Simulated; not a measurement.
# Al3Ru2: how settings move the results

The task, for Al3Ru2: test the occupation rule and width.

Program: an electronic-structure code. Level of theory: DFT PBEsol, scalar-relativistic, plane waves, PAW. These are calculated values, not measurements.

1 further run of the same task is left out (set aside as unsound or not needed). Runs told in other sessions of the task aren't counted.

## (1) The structure to begin with

Symmetry: I4/mmm, No. 139, tetragonal system. The conventional cell has a = 3.078 Å, b = 3.078 Å, c = 14.286 Å, α = 90.00°, β = 90.00°, γ = 90.00°. Around Al (site symmetry 4/mmm) lie 8 Ru at 2.65 Å and 2 Al at 2.77 Å. Al (site symmetry 4mm) is surrounded by 5 Ru at 2.51 to 2.86 Å and 5 Al at 2.70 to 2.77 Å. Ru (site symmetry 4mm) has 9 Al at 2.51 to 2.86 Å in its first shell of neighbours.

As a file:

```xyz
5
Lattice="-1.5389 1.5389 7.1431 1.5389 -1.5389 7.1431 1.5389 1.5389 -7.1431" Properties=species:S:1:pos:R:3 pbc="T T T"
Al    0.0000    0.0000    0.0000
Al    0.0000    0.0000   11.5173
Al    0.0000    0.0000    2.7689
Ru    0.0000    0.0000    8.6556
Ru    0.0000    0.0000    5.6306
```

Source of the structure: the Materials Project (structure only). It is taken as it stands there.

## (2) The base input

Contents of input.yaml:

```yaml
crystal:
  lattice:
    - [-1.538900875, 1.538900875, 7.14310203]
    - [1.538900875, -1.538900875, 7.14310203]
    - [1.538900875, 1.538900875, -7.14310203]
  atoms:
    - { symbol: Al, position: [0.0, 0.0, 0.0] }
    - { symbol: Al, position: [0.80618462, 0.80618462, 0.0] }
    - { symbol: Al, position: [0.19381538, 0.19381538, 0.0] }
    - { symbol: Ru, position: [0.60586857, 0.60586857, 0.0] }
    - { symbol: Ru, position: [0.39413143, 0.39413143, 0.0] }
basis:
  ecutwfc: 420
kpoints:
  mp_grid: { grid: [16, 16, 16] }
hamiltonian:
  xc: pbesol
scf:
  occupations: { method: gaussian, width: 0.1 }
output:
  forces: true
  stress: true
  eigenvalues: true
  populations: true
```

Its results, from an earlier run: -2642.0028 eV/atom at zero smearing, pressure -1.03 GPa, largest force 0.032 eV/Å, no gap on the mesh, in 6 SCF cycles and 57 s.

## (3) Occupation rule and width: Gaussian 0.02 eV

input.yaml, as its differences from that of step 2:

```diff
@@ -18,3 +18,3 @@
 scf:
-  occupations: { method: gaussian, width: 0.1 }
+  occupations: { method: gaussian, width: 0.02 }
 output:
@@ -23,2 +23 @@
   eigenvalues: true
-  populations: true
```

Command:

```console
> dft run input.yaml --threads 1 --pin off --max-ram 2560MiB --backend cpu --events-out ev --progress --plain --runs-dir out
```

The program printed, cut to the lines that bear on the results:

```text
Warning: RAYON_NUM_THREADS=1 ignored (pool sized by the plan → 1); use --threads N
[...]
Pseudopotentials: kind: paw
Pseudopotential: Al, paw, valence charge 3, recommended cutoff 420 eV (normal), Al.paw
Pseudopotential: Ru, paw, valence charge 16, recommended cutoff 420 eV (normal), Ru.paw
Functional definition: PBEsol
[...]
Crystal: 5 atoms, lattice volume = 67.666 Å³
Basis set: ecut = 420 eV, 1331 PW (Γ), FFT grids on a1+a3, a2+a3, a3, exchange–correlation on 48×48×100 points (8 copies of the dense FFT grid, shifted against one another)
Bands: 26, of which v1, the nominal top of the filled ones, is band 21 counted from 1 (20 counted from 0)
Symmetry: 16 space group operations
Space group: I4/mmm (ITA 139), of the structure as read, at distance tolerance 4.1e-5 Å
k-points: 349 of 4096
[...]
SCF iter   1: F=—  HF=-13210.018205 eV  |F-HF|=—  |Δ(HF+E_count)|=         —  Δρ=4.18e-3  dr2=2.22e-2  ethr=1.77e-3  ⟨swp⟩=7.2  Hψ=44009  notcnv=0
[...]
SCF iter   6: F=-13210.013561 eV  HF=-13210.013561 eV  |F-HF|=1.89e-8  |Δ(HF+E_count)|=   2.64e-7  Δρ=7.61e-6  dr2=3.08e-8  ethr=2.44e-10  ⟨swp⟩=7.8  Hψ=40539  notcnv=0
[...]
SCF converged after 6 iterations
Free energy (F): -13210.013561 eV
[...]
E sigma→0 (E₀):  -13210.013385 eV
Entropy (-TS):   -0.000351 eV (-0.070 meV/atom)
Fermi energy:    14.647784 eV
[...]
--- Forces (eV/Å), atoms counted from 1 ---
  atom   1  Al    -0.00000000     0.00000000    -0.00000000
  atom   2  Al     0.00000000     0.00000000     0.03782579
  atom   3  Al     0.00000000    -0.00000000    -0.03782579
  atom   4  Ru     0.00000000     0.00000000    -0.02263876
  atom   5  Ru     0.00000000     0.00000000     0.02263876
[...]
--- Stress (GPa, compression-positive) ---
       -0.908403       0.000000      -0.000000
        0.000000      -0.908403       0.000000
       -0.000000       0.000000      -1.279343
  P = ⅓ Tr σ = -1.0320 GPa (-10.320 kbar)
--- Band table (eV; the first three rows and the last of 349) ---
  k-point 0: bands = ["-57.1489", "-57.1422", "-27.2391", "-27.1729", "-27.1729", "-27.1651", "-27.1651", "-27.1453", "4.3101", "7.2531", "7.4625", "10.9316", "11.1829", "11.4438", "13.1517", "13.2752", "13.2752", "13.7902", "13.7902", "14.4264", "14.5637", "17.9957", "19.2797", [...]
[...]
```

Run time: 43 s. Hardware: 1 thread of AMD EPYC (Zen 3), shared host; peak memory 0.69 GiB.

Result: -2642.0027 eV/atom at zero smearing, pressure -1.03 GPa, largest force 0.038 eV/Å and no gap on the mesh.

## (4) Occupation rule and width set to Gaussian 0.2 eV

input.yaml, as its differences from that of step 3:

```diff
@@ -18,3 +18,3 @@
 scf:
-  occupations: { method: gaussian, width: 0.02 }
+  occupations: { method: gaussian, width: 0.2 }
 output:
```

Command:

```console
> dft run input.yaml --threads 1 --pin off --max-ram 2560MiB --backend cpu --events-out ev --progress --plain --runs-dir out
```

The program printed, cut to the lines that bear on the results:

```text
[...]
SCF converged after 6 iterations
Free energy (F): -13210.026038 eV
[...]
E sigma→0 (E₀):  -13210.013478 eV
Entropy (-TS):   -0.025120 eV (-5.024 meV/atom)
Fermi energy:    14.643968 eV
[...]
--- Forces (eV/Å), atoms counted from 1 ---
  atom   1  Al    -0.00000000     0.00000000     0.00000000
  atom   2  Al    -0.00000000    -0.00000000     0.01791219
  atom   3  Al    -0.00000000    -0.00000000    -0.01791219
  atom   4  Ru     0.00000000     0.00000000    -0.03809968
  atom   5  Ru     0.00000000     0.00000000     0.03809968
[...]
--- Stress (GPa, compression-positive) ---
       -0.939567       0.000000       0.000000
        0.000000      -0.939567       0.000000
       -0.000000       0.000000      -1.109340
  P = ⅓ Tr σ = -0.9962 GPa (-9.962 kbar)
--- Band table (eV; the first three rows and the last of 349) ---
  k-point 0: bands = ["-57.1549", "-57.1481", "-27.2418", "-27.1801", "-27.1801", "-27.1723", "-27.1723", "-27.1480", "4.3118", "7.2542", "7.4595", "10.9299", "11.1775", "11.4385", "13.1519", "13.2723", "13.2723", "13.7878", "13.7878", "14.4191", "14.5563", "17.9940", "19.2798", [...]
[...]
```

It took 51 s on 1 thread of AMD EPYC (Zen 3), shared host; peak memory 0.69 GiB.

This run gives -2642.0027 eV/atom at zero smearing, pressure -1.00 GPa, largest force 0.038 eV/Å and no gap on the mesh.

## (5) Occupation rule and width: Gaussian 0.3 eV

input.yaml, as its differences from that of step 4:

```diff
@@ -18,3 +18,3 @@
 scf:
-  occupations: { method: gaussian, width: 0.2 }
+  occupations: { method: gaussian, width: 0.3 }
 output:
```

Command:

```console
> dft run input.yaml --threads 1 --pin off --max-ram 2560MiB --backend cpu --events-out ev --progress --plain --runs-dir out
```

The program printed, cut to the lines that bear on the results:

```text
[...]
SCF converged after 6 iterations
Free energy (F): -13210.042802 eV
[...]
E sigma→0 (E₀):  -13210.010892 eV
Entropy (-TS):   -0.063820 eV (-12.764 meV/atom)
Fermi energy:    14.659630 eV
[...]
--- Forces (eV/Å), atoms counted from 1 ---
  atom   1  Al    -0.00000000     0.00000000     0.00000000
  atom   2  Al     0.00000000    -0.00000000    -0.00195130
  atom   3  Al     0.00000000     0.00000000     0.00195130
  atom   4  Ru     0.00000000     0.00000000    -0.05515681
  atom   5  Ru     0.00000000     0.00000000     0.05515681
[...]
--- Stress (GPa, compression-positive) ---
       -0.938354      -0.000000       0.000000
       -0.000000      -0.938354      -0.000000
        0.000000      -0.000000      -0.897112
  P = ⅓ Tr σ = -0.9246 GPa (-9.246 kbar)
--- Band table (eV; the first three rows and the last of 349) ---
  k-point 0: bands = ["-57.1633", "-57.1565", "-27.2474", "-27.1894", "-27.1894", "-27.1816", "-27.1816", "-27.1536", "4.3136", "7.2557", "7.4562", "10.9273", "11.1711", "11.4320", "13.1508", "13.2676", "13.2676", "13.7836", "13.7836", "14.4105", "14.5475", "17.9920", "19.2794", [...]
[...]
```

It took 37 s on 1 thread of AMD EPYC (Zen 3), shared host; peak memory 0.69 GiB.

Read-out: -2642.0022 eV/atom at zero smearing, pressure -0.92 GPa, largest force 0.055 eV/Å and no gap on the mesh.

## (6) Occupation rule and width: Fermi–Dirac 0.1 eV

input.yaml, as its differences from that of step 5:

```diff
@@ -18,3 +18,3 @@
 scf:
-  occupations: { method: gaussian, width: 0.3 }
+  occupations: { method: fermi_dirac, width: 0.1 }
 output:
```

Command:

```console
> dft run input.yaml --threads 1 --pin off --max-ram 2560MiB --backend cpu --events-out ev --progress --plain --runs-dir out
```

The program printed, cut to the lines that bear on the results:

```text
[...]
SCF converged after 6 iterations
Free energy (F): -13210.035226 eV
[...]
E sigma→0 (E₀):  -13210.011820 eV
Entropy (-TS):   -0.046811 eV (-9.362 meV/atom)
Fermi energy:    14.653802 eV
[...]
--- Forces (eV/Å), atoms counted from 1 ---
  atom   1  Al    -0.00000000     0.00000000    -0.00000000
  atom   2  Al    -0.00000000    -0.00000000     0.00704158
  atom   3  Al    -0.00000000     0.00000000    -0.00704158
  atom   4  Ru     0.00000000     0.00000000    -0.04872118
  atom   5  Ru     0.00000000     0.00000000     0.04872118
[...]
--- Stress (GPa, compression-positive) ---
       -0.936037       0.000000       0.000000
        0.000000      -0.936037      -0.000000
        0.000000      -0.000000      -0.991714
  P = ⅓ Tr σ = -0.9546 GPa (-9.546 kbar)
--- Band table (eV; the first three rows and the last of 349) ---
  k-point 0: bands = ["-57.1597", "-57.1530", "-27.2453", "-27.1853", "-27.1853", "-27.1775", "-27.1775", "-27.1515", "4.3128", "7.2551", "7.4576", "10.9283", "11.1740", "11.4349", "13.1511", "13.2695", "13.2695", "13.7853", "13.7853", "14.4144", "14.5515", "17.9928", "19.2795", [...]
[...]
```

It took 34 s on 1 thread of AMD EPYC (Zen 3), shared host; peak memory 0.69 GiB.

Read-out: -2642.0024 eV/atom at zero smearing, pressure -0.95 GPa, largest force 0.049 eV/Å and no gap on the mesh.

## (7) Occupation rule and width set to Methfessel–Paxton 0.02 eV

input.yaml, as its differences from that of step 6:

```diff
@@ -18,3 +18,3 @@
 scf:
-  occupations: { method: fermi_dirac, width: 0.1 }
+  occupations: { method: methfessel_paxton, width: 0.02 }
 output:
```

Command:

```console
> dft run input.yaml --threads 1 --pin off --max-ram 2560MiB --backend cpu --events-out ev --progress --plain --runs-dir out
```

The program printed, cut to the lines that bear on the results:

```text
Warning: RAYON_NUM_THREADS=1 ignored (pool sized by the plan → 1); use --threads N
[...]
Pseudopotentials: kind: paw
Pseudopotential: Al, paw, valence charge 3, recommended cutoff 420 eV (normal), Al.paw
Pseudopotential: Ru, paw, valence charge 16, recommended cutoff 420 eV (normal), Ru.paw
Functional definition: PBEsol
[...]
Crystal: 5 atoms, lattice volume = 67.666 Å³
Basis set: ecut = 420 eV, 1331 PW (Γ), FFT grids on a1+a3, a2+a3, a3, exchange–correlation on 48×48×100 points (8 copies of the dense FFT grid, shifted against one another)
Bands: 26, of which v1, the nominal top of the filled ones, is band 21 counted from 1 (20 counted from 0)
Symmetry: 16 space group operations
Space group: I4/mmm (ITA 139), of the structure as read, at distance tolerance 4.1e-5 Å
k-points: 349 of 4096
[...]
SCF converged after 6 iterations
Stability not checked: this state was not tested for a lower state beside it, because cold or Methfessel-Paxton smearing, or corrected tetrahedra, fill the levels in a way that the test cannot read (fill_not_monotonic; see scf.lower_state_search)
Free energy (F): -13210.013384 eV
[...]
E sigma→0 (E₀):  -13210.013382 eV
Entropy (-TS):   -0.000009 eV (-0.002 meV/atom)
Fermi energy:    14.648975 eV
[...]
--- Forces (eV/Å), atoms counted from 1 ---
  atom   1  Al    -0.00000000     0.00000000     0.00000000
  atom   2  Al     0.00000000     0.00000000     0.03798689
  atom   3  Al    -0.00000000    -0.00000000    -0.03798689
  atom   4  Ru    -0.00000000    -0.00000000    -0.02122109
  atom   5  Ru    -0.00000000    -0.00000000     0.02122109
[...]
--- Stress (GPa, compression-positive) ---
       -0.909409      -0.000000       0.000000
       -0.000000      -0.909409      -0.000000
       -0.000000      -0.000000      -1.277373
  P = ⅓ Tr σ = -1.0321 GPa (-10.321 kbar)
--- Band table (eV; the first three rows and the last of 349) ---
[... band rows left out ...]
[...]
```

Run time: 38 s. Hardware: 1 thread of AMD EPYC (Zen 3), shared host; peak memory 0.69 GiB.

Read-out: -2642.0027 eV/atom at zero smearing, pressure -1.03 GPa, largest force 0.038 eV/Å and no gap on the mesh.

## (8) Occupation rule and width: Methfessel–Paxton 0.2 eV

input.yaml, as its differences from that of step 7:

```diff
@@ -18,3 +18,3 @@
 scf:
-  occupations: { method: methfessel_paxton, width: 0.02 }
+  occupations: { method: methfessel_paxton, width: 0.2 }
 output:
```

Command:

```console
> dft run input.yaml --threads 1 --pin off --max-ram 2560MiB --backend cpu --events-out ev --progress --plain --runs-dir out
```

The program printed, cut to the lines that bear on the results:

```text
Warning: RAYON_NUM_THREADS=1 ignored (pool sized by the plan → 1); use --threads N
[...]
Pseudopotentials: kind: paw
Pseudopotential: Al, paw, valence charge 3, recommended cutoff 420 eV (normal), Al.paw
Pseudopotential: Ru, paw, valence charge 16, recommended cutoff 420 eV (normal), Ru.paw
Functional definition: PBEsol
[...]
Crystal: 5 atoms, lattice volume = 67.666 Å³
Basis set: ecut = 420 eV, 1331 PW (Γ), FFT grids on a1+a3, a2+a3, a3, exchange–correlation on 48×48×100 points (8 copies of the dense FFT grid, shifted against one another)
Bands: 26, of which v1, the nominal top of the filled ones, is band 21 counted from 1 (20 counted from 0)
Symmetry: 16 space group operations
Space group: I4/mmm (ITA 139), of the structure as read, at distance tolerance 4.1e-5 Å
k-points: 349 of 4096
[...]
SCF converged after 6 iterations
Stability not checked: this state was not tested for a lower state beside it, because cold or Methfessel-Paxton smearing, or corrected tetrahedra, fill the levels in a way that the test cannot read (fill_not_monotonic; see scf.lower_state_search)
Free energy (F): -13210.013313 eV
[...]
E sigma→0 (E₀):  -13210.014265 eV
Entropy (-TS):   0.003805 eV (0.761 meV/atom)
Fermi energy:    14.631446 eV
[...]
--- Forces (eV/Å), atoms counted from 1 ---
  atom   1  Al    -0.00000000    -0.00000000    -0.00000000
  atom   2  Al    -0.00000000     0.00000000     0.03760421
  atom   3  Al    -0.00000000     0.00000000    -0.03760421
  atom   4  Ru     0.00000000    -0.00000000    -0.02238982
  atom   5  Ru     0.00000000     0.00000000     0.02238982
[...]
--- Stress (GPa, compression-positive) ---
       -0.918050       0.000000       0.000000
        0.000000      -0.918050       0.000000
        0.000000      -0.000000      -1.308451
  P = ⅓ Tr σ = -1.0482 GPa (-10.482 kbar)
--- Band table (eV; the first three rows and the last of 349) ---
[... band rows left out ...]
[...]
```

Run time: 37 s. Hardware: 1 thread of AMD EPYC (Zen 3), shared host; peak memory 0.69 GiB.

Read-out: -2642.0029 eV/atom at zero smearing, pressure -1.05 GPa, largest force 0.038 eV/Å and no gap on the mesh.

## (9) Occupation rule and width set to cold 0.01 eV

input.yaml, as its differences from that of step 8:

```diff
@@ -18,3 +18,3 @@
 scf:
-  occupations: { method: methfessel_paxton, width: 0.2 }
+  occupations: { method: cold, width: 0.01 }
 output:
```

Command:

```console
> dft run input.yaml --threads 1 --pin off --max-ram 2560MiB --backend cpu --events-out ev --progress --plain --runs-dir out
```

The program printed, cut to the lines that bear on the results:

```text
Warning: RAYON_NUM_THREADS=1 ignored (pool sized by the plan → 1); use --threads N
[...]
Pseudopotentials: kind: paw
Pseudopotential: Al, paw, valence charge 3, recommended cutoff 420 eV (normal), Al.paw
Pseudopotential: Ru, paw, valence charge 16, recommended cutoff 420 eV (normal), Ru.paw
Functional definition: PBEsol
[...]
Crystal: 5 atoms, lattice volume = 67.666 Å³
Basis set: ecut = 420 eV, 1331 PW (Γ), FFT grids on a1+a3, a2+a3, a3, exchange–correlation on 48×48×100 points (8 copies of the dense FFT grid, shifted against one another)
Bands: 26, of which v1, the nominal top of the filled ones, is band 21 counted from 1 (20 counted from 0)
Symmetry: 16 space group operations
Space group: I4/mmm (ITA 139), of the structure as read, at distance tolerance 4.1e-5 Å
k-points: 349 of 4096
[...]
SCF converged after 6 iterations
Stability not checked: this state was not tested for a lower state beside it, because cold or Methfessel-Paxton smearing, or corrected tetrahedra, fill the levels in a way that the test cannot read (fill_not_monotonic; see scf.lower_state_search)
Free energy (F): -13210.013388 eV
[...]
E sigma→0 (E₀):  -13210.013385 eV
Entropy (-TS):   -0.000010 eV (-0.002 meV/atom)
Fermi energy:    14.649219 eV
[...]
--- Forces (eV/Å), atoms counted from 1 ---
  atom   1  Al    -0.00000000     0.00000000     0.00000000
  atom   2  Al    -0.00000000     0.00000000     0.03681968
  atom   3  Al    -0.00000000    -0.00000000    -0.03681968
  atom   4  Ru     0.00000000     0.00000000    -0.02103103
  atom   5  Ru     0.00000000     0.00000000     0.02103103
[...]
--- Stress (GPa, compression-positive) ---
       -0.912437      -0.000000      -0.000000
       -0.000000      -0.912437       0.000000
       -0.000000       0.000000      -1.271129
  P = ⅓ Tr σ = -1.0320 GPa (-10.320 kbar)
--- Band table (eV; the first three rows and the last of 349) ---
[... band rows left out ...]
[...]
```

It took 36 s on 1 thread of AMD EPYC (Zen 3), shared host; peak memory 0.69 GiB.

This run gives -2642.0027 eV/atom at zero smearing, pressure -1.03 GPa, largest force 0.037 eV/Å and no gap on the mesh.

## (10) Occupation rule and width set to cold 0.1 eV

input.yaml, as its differences from that of step 9:

```diff
@@ -18,3 +18,3 @@
 scf:
-  occupations: { method: cold, width: 0.01 }
+  occupations: { method: cold, width: 0.1 }
 output:
```

Command:

```console
> dft run input.yaml --threads 1 --pin off --max-ram 2560MiB --backend cpu --events-out ev --progress --plain --runs-dir out
```

The program printed, cut to the lines that bear on the results:

```text
[...]
SCF converged after 6 iterations
Stability not checked: this state was not tested for a lower state beside it, because cold or Methfessel-Paxton smearing, or corrected tetrahedra, fill the levels in a way that the test cannot read (fill_not_monotonic; see scf.lower_state_search)
Free energy (F): -13210.013961 eV
[...]
E sigma→0 (E₀):  -13210.013935 eV
Entropy (-TS):   -0.000078 eV (-0.016 meV/atom)
Fermi energy:    14.644410 eV
[...]
--- Forces (eV/Å), atoms counted from 1 ---
  atom   1  Al    -0.00000000     0.00000000    -0.00000000
  atom   2  Al    -0.00000000    -0.00000000     0.03907247
  atom   3  Al    -0.00000000    -0.00000000    -0.03907247
  atom   4  Ru     0.00000000    -0.00000000    -0.02347460
  atom   5  Ru     0.00000000    -0.00000000     0.02347460
[...]
--- Stress (GPa, compression-positive) ---
       -0.900995       0.000000       0.000000
        0.000000      -0.900995       0.000000
        0.000000      -0.000000      -1.303478
  P = ⅓ Tr σ = -1.0352 GPa (-10.352 kbar)
--- Band table (eV; the first three rows and the last of 349) ---
  k-point 0: bands = ["-57.1477", "-57.1409", "-27.2387", "-27.1714", "-27.1714", "-27.1636", "-27.1636", "-27.1448", "4.3100", "7.2529", "7.4628", "10.9318", "11.1838", "11.4447", "13.1518", "13.2757", "13.2757", "13.7907", "13.7907", "14.4278", "14.5651", "17.9957", "19.2797", [...]
[...]
```

Run time: 35 s. Hardware: 1 thread of AMD EPYC (Zen 3), shared host; peak memory 0.69 GiB.

Read-out: -2642.0028 eV/atom at zero smearing, pressure -1.04 GPa, largest force 0.039 eV/Å and no gap on the mesh.

## (11) Occupation rule and width: cold 0.2 eV

input.yaml, as its differences from that of step 10:

```diff
@@ -18,3 +18,3 @@
 scf:
-  occupations: { method: cold, width: 0.1 }
+  occupations: { method: cold, width: 0.2 }
 output:
```

Command:

```console
> dft run input.yaml --threads 1 --pin off --max-ram 2560MiB --backend cpu --events-out ev --progress --plain --runs-dir out
```

The program printed, cut to the lines that bear on the results:

```text
Warning: RAYON_NUM_THREADS=1 ignored (pool sized by the plan → 1); use --threads N
[...]
Pseudopotentials: kind: paw
Pseudopotential: Al, paw, valence charge 3, recommended cutoff 420 eV (normal), Al.paw
Pseudopotential: Ru, paw, valence charge 16, recommended cutoff 420 eV (normal), Ru.paw
Functional definition: PBEsol
[...]
Crystal: 5 atoms, lattice volume = 67.666 Å³
Basis set: ecut = 420 eV, 1331 PW (Γ), FFT grids on a1+a3, a2+a3, a3, exchange–correlation on 48×48×100 points (8 copies of the dense FFT grid, shifted against one another)
Bands: 26, of which v1, the nominal top of the filled ones, is band 21 counted from 1 (20 counted from 0)
Symmetry: 16 space group operations
Space group: I4/mmm (ITA 139), of the structure as read, at distance tolerance 4.1e-5 Å
k-points: 349 of 4096
[...]
SCF converged after 6 iterations
Stability not checked: this state was not tested for a lower state beside it, because cold or Methfessel-Paxton smearing, or corrected tetrahedra, fill the levels in a way that the test cannot read (fill_not_monotonic; see scf.lower_state_search)
Free energy (F): -13210.009943 eV
[...]
E sigma→0 (E₀):  -13210.016414 eV
Entropy (-TS):   0.019414 eV (3.883 meV/atom)
Fermi energy:    14.607544 eV
[...]
--- Forces (eV/Å), atoms counted from 1 ---
  atom   1  Al    -0.00000000     0.00000000     0.00000000
  atom   2  Al     0.00000000     0.00000000     0.04984641
  atom   3  Al    -0.00000000    -0.00000000    -0.04984641
  atom   4  Ru     0.00000000     0.00000000     0.00252883
  atom   5  Ru     0.00000000     0.00000000    -0.00252883
[...]
--- Stress (GPa, compression-positive) ---
       -0.914715       0.000000       0.000000
        0.000000      -0.914715      -0.000000
        0.000000       0.000000      -1.454013
  P = ⅓ Tr σ = -1.0945 GPa (-10.945 kbar)
--- Band table (eV; the first three rows and the last of 349) ---
[... band rows left out ...]
[...]
```

Run time: 38 s. Hardware: 1 thread of AMD EPYC (Zen 3), shared host; peak memory 0.69 GiB.

Result: -2642.0033 eV/atom at zero smearing, pressure -1.09 GPa, largest force 0.050 eV/Å and no gap on the mesh.

[end of part 1 of 2]
